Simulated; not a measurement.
# LiPb (R-3m): relaxations under a series of pressures

How does LiPb (R-3m) give way under pressure? Wanted for LiPb (R-3m): relaxations under a series of pressures.

Computed with an electronic-structure code through its Python package. Level of theory: DFT r2SCAN, plane waves, PAW.

## 1. The system

The structure is trigonal, space group R-3m (No. 166). Conventional cell: a = 4.987 Å, b = 4.987 Å, c = 6.188 Å, α = 90.00°, β = 90.00°, γ = 120.00°. Around Li (site symmetry -3m) lie 8 Pb at 3.06 to 3.09 Å. Pb (site symmetry -3m) is surrounded by 8 Li at 3.06 to 3.09 Å.

lipb.xyz, read by the script:

```xyz
2
Lattice="2.4935 1.4396229 2.06266667 -2.4935 1.4396229 2.06266667 0.0 -2.87924579 2.06266667" Properties=species:S:1:pos:R:3 pbc="T T T"
Li    0.00000000    0.00000000    3.09400000
Pb    0.00000000    0.00000000    0.00000000
```

## 2. Script

lipb.py reads:

```python
"""Cell of LiPb under pressure."""

import warnings

import dft
import numpy as np

def edges_and_angles(cell):
    cell = np.asarray(cell)
    a, b, c = np.linalg.norm(cell, axis=1)
    cosines = cell[1] @ cell[2] / (b * c), cell[0] @ cell[2] / (a * c), cell[0] @ cell[1] / (a * b)
    return (a, b, c, *np.degrees(np.arccos(cosines)))


def main() -> None:
    warnings.simplefilter("ignore", dft.DeckWarning)

    system = dft.Crystal.from_extxyz("lipb.xyz")

    calculation = (
        system.calculation()
        .functional(dft.Functional.R2SCAN)
        .pseudopotentials("paw")
        .basis(500)
        .kpoints(9, 9, 9)
        .occupations("fermi_dirac", width=0.15)
        .scf(tolerance=1e-09)
    )

    # H = F + PV, with 1 GPa A^3 = 1/160.21766 eV
    rows = []
    for pressure in [0, 2, 4, 6, 8]:
        outcome = calculation.relax(cell=True, pressure=pressure).run(threads=1, backend="cpu")
        cell = outcome.lattice.cell_ang
        n_atoms = len(outcome.lattice.sites)
        volume = abs(np.linalg.det(cell)) / n_atoms
        enthalpy = outcome.report["free_energy_ev"] / n_atoms + pressure * volume / 160.21766
        rows.append((pressure, volume, enthalpy, *edges_and_angles(cell)))
        print(f"{pressure} GPa done: {volume:.4f} A^3/atom")

    print(" P (GPa)  V (A^3/atom)  H (eV/atom)     a       b       c")
    for row in rows:
        print("{:8.1f} {:12.4f} {:14.5f} {:7.4f} {:7.4f} {:7.4f}".format(*row[:6]))
    p, v = np.array([row[0] for row in rows], float), np.array([row[1] for row in rows])
    print("mean bulk modulus between rows (GPa):", np.round(-np.diff(p) / np.diff(np.log(v)), 1))


if __name__ == "__main__":
    main()
```

## 3. The calls as engine input

The package turns the script's settings into the engine's input (first run):

```yaml
crystal:
  lattice:
    - [2.4935, 1.4396229, 2.06266667]
    - [-2.4935, 1.4396229, 2.06266667]
    - [0.0, -2.87924579, 2.06266667]
  atoms:
    - { symbol: Li, position: [0.49999999861312916, 0.49999999861312916, 0.500000000349695] }
    - { symbol: Pb, position: [0.0, 0.0, 0.0] }
basis:
  ecutwfc: 500.0
kpoints:
  mp_grid:
    grid: [9, 9, 9]
hamiltonian:
  xc: r2scan
  pseudopotentials:
    kind: paw
scf:
  convergence:
    dr2_threshold: 1.0e-09
  occupations:
    method: fermi_dirac
    width: 0.15
relax:
  cell:
    p_target: 0.0
```

## 4. Launch

Command:

```
python lipb.py
```

Log:

```text
0 GPa done: 22.2092 A^3/atom
2 GPa done: 21.0916 A^3/atom
4 GPa done: 20.2122 A^3/atom
6 GPa done: 19.5074 A^3/atom
8 GPa done: 18.9056 A^3/atom
 P (GPa)  V (A^3/atom)  H (eV/atom)     a       b       c
     0.0      22.2092    -6063.32369  3.5415  3.5415  3.5415
     2.0      21.0916    -6063.05376  3.4811  3.4811  3.4811
     4.0      20.2122    -6062.79612  3.4320  3.4320  3.4320
     6.0      19.5074    -6062.54831  3.3916  3.3916  3.3916
     8.0      18.9056    -6062.30866  3.3564  3.3564  3.3564
mean bulk modulus between rows (GPa): [38.7 47.  56.3 63.8]
```

It took 3 min on 1 thread of Arm Neoverse V1, shared host; peak memory 0.54 GiB.

## 5. Run by run

The 5 runs, in the order started:

```tsv
run	pressure asked (GPa)	energy from run 1 (meV/atom)	final volume (Å³/atom)	pressure (GPa)	SCF cycles in all	CPU time (s)
1	0	0.00	22.21	0.00	22	26
2	2	6.64	21.09	2.00	33	38
3	4	22.96	20.21	4.02	34	40
4	6	44.85	19.51	6.00	34	39
5	8	71.03	18.91	8.00	34	38
```

Energies are free energies F = E - TS of the smeared occupations. 

## 6. Path of the relaxation of run 1

Relaxation path:

```csv
step,E - E(step 1) (eV/cell),largest force component (eV/Å),pressure (GPa),volume (Å³)
1,0.0000,0.0000,-0.01,44.43
2,-0.0003,0.0000,0.00,44.41
3,-0.0005,0.0000,0.00,44.42
4,-0.0005,0.0000,0.00,44.42
```

Step 1 is the start. Step 4 repeats the geometry before it on a plane-wave basis chosen anew for that cell, so its energy need not be comparable with the rows above.

Lengths and angles in the start's conventional setting:

«Before» is this run's own start.

|  | before | after | change |
| --- | --- | --- | --- |
| a (Å) | 4.987 | 5.009 | +0.4 % |
| b (Å) | 4.987 | 5.009 | +0.4 % |
| c (Å) | 6.188 | 6.133 | -0.9 % |
| volume (Å³/atom) | 22.21 | 22.21 | 0.0 % |
| shortest distance (Å) | 3.058 | 3.067 | +0.3 % |
| space group (0.01 Å) | R-3m | Pm-3m | changed |

Forces and stress were held to the start's 12 operations: a distortion of lower symmetry was not tested.

## 7. How the relaxation of run 5 went

The steps of the relaxation:

| step | energy from step 1 (eV/cell) | largest force component (eV/Å) | pressure (GPa) | volume (Å³) |
| --- | --- | --- | --- | --- |
| 1 | 0.0000 | 0.0000 | -0.01 | 44.43 |
| 2 | 0.1116 | 0.0000 | 6.88 | 38.46 |
| 3 | 0.1505 | 0.0000 | 8.32 | 37.64 |
| 4 | 0.1420 | 0.0000 | 8.02 | 37.80 |
| 5 | 0.1415 | 0.0000 | 8.00 | 37.81 |
| 6 | 0.1416 | 0.0000 | 8.00 | 37.81 |

Step 1 is the start. Step 6 repeats the geometry before it on a plane-wave basis chosen anew for that cell, so its energy need not be comparable with the rows above.

Lengths and angles in the start's conventional setting:

«Before» is this run's own start.

|  | before | after | change |
| --- | --- | --- | --- |
| a (Å) | 4.987 | 4.746 | -4.8 % |
| b (Å) | 4.987 | 4.746 | -4.8 % |
| c (Å) | 6.188 | 5.815 | -6.0 % |
| volume (Å³/atom) | 22.21 | 18.91 | -14.9 % |
| shortest distance (Å) | 3.058 | 2.907 | -5.0 % |
| space group (0.01 Å) | R-3m | Pm-3m | changed |

Forces and stress were held to the start's 12 operations: a distortion of lower symmetry was not tested.

Under a set pressure the enthalpy E + pV is minimised, so E itself may rise.

## 8. Summary of results

```
                                   quantity             value
bulk modulus between neighbouring pressures  38.7 to 63.8 GPa
                              runs compared                 5
                            range of energy    71.03 meV/atom
```

What this shows: The crystal stiffens as it is compressed. The volume falls from 22.21 Å³ an atom at 0 GPa to 18.91 at 8 GPa, by 14.9 %. Between 0 and 2 GPa, -V dP/dV is about 39 GPa, a mean over that step. In run 1, the volume hardly changed, and within 0.02 Å the space group became Pm-3m. In run 5, over 4 moves the cell shrank by 14.9 % in volume under the 8 GPa asked, and within 0.02 Å the space group became Pm-3m. Notes:
- At a fixed pressure a relaxation lowers the enthalpy F + PV, while F alone can rise.
- The smearing is wide enough that free energy and stress hold a thermal part of the electrons.
- The program warned that this SCF threshold is loose for forces or stresses.
- The cell relaxed to the group Pm-3m; tensors and edges are in the axes of the typed cell.
- Spin-orbit coupling, which matters for elements this heavy, is left out.
- Symmetry holds the cell in this phase, so another phase that may be stable under pressure is not reached.
- The script silences the warnings on its input, which a real study should read.
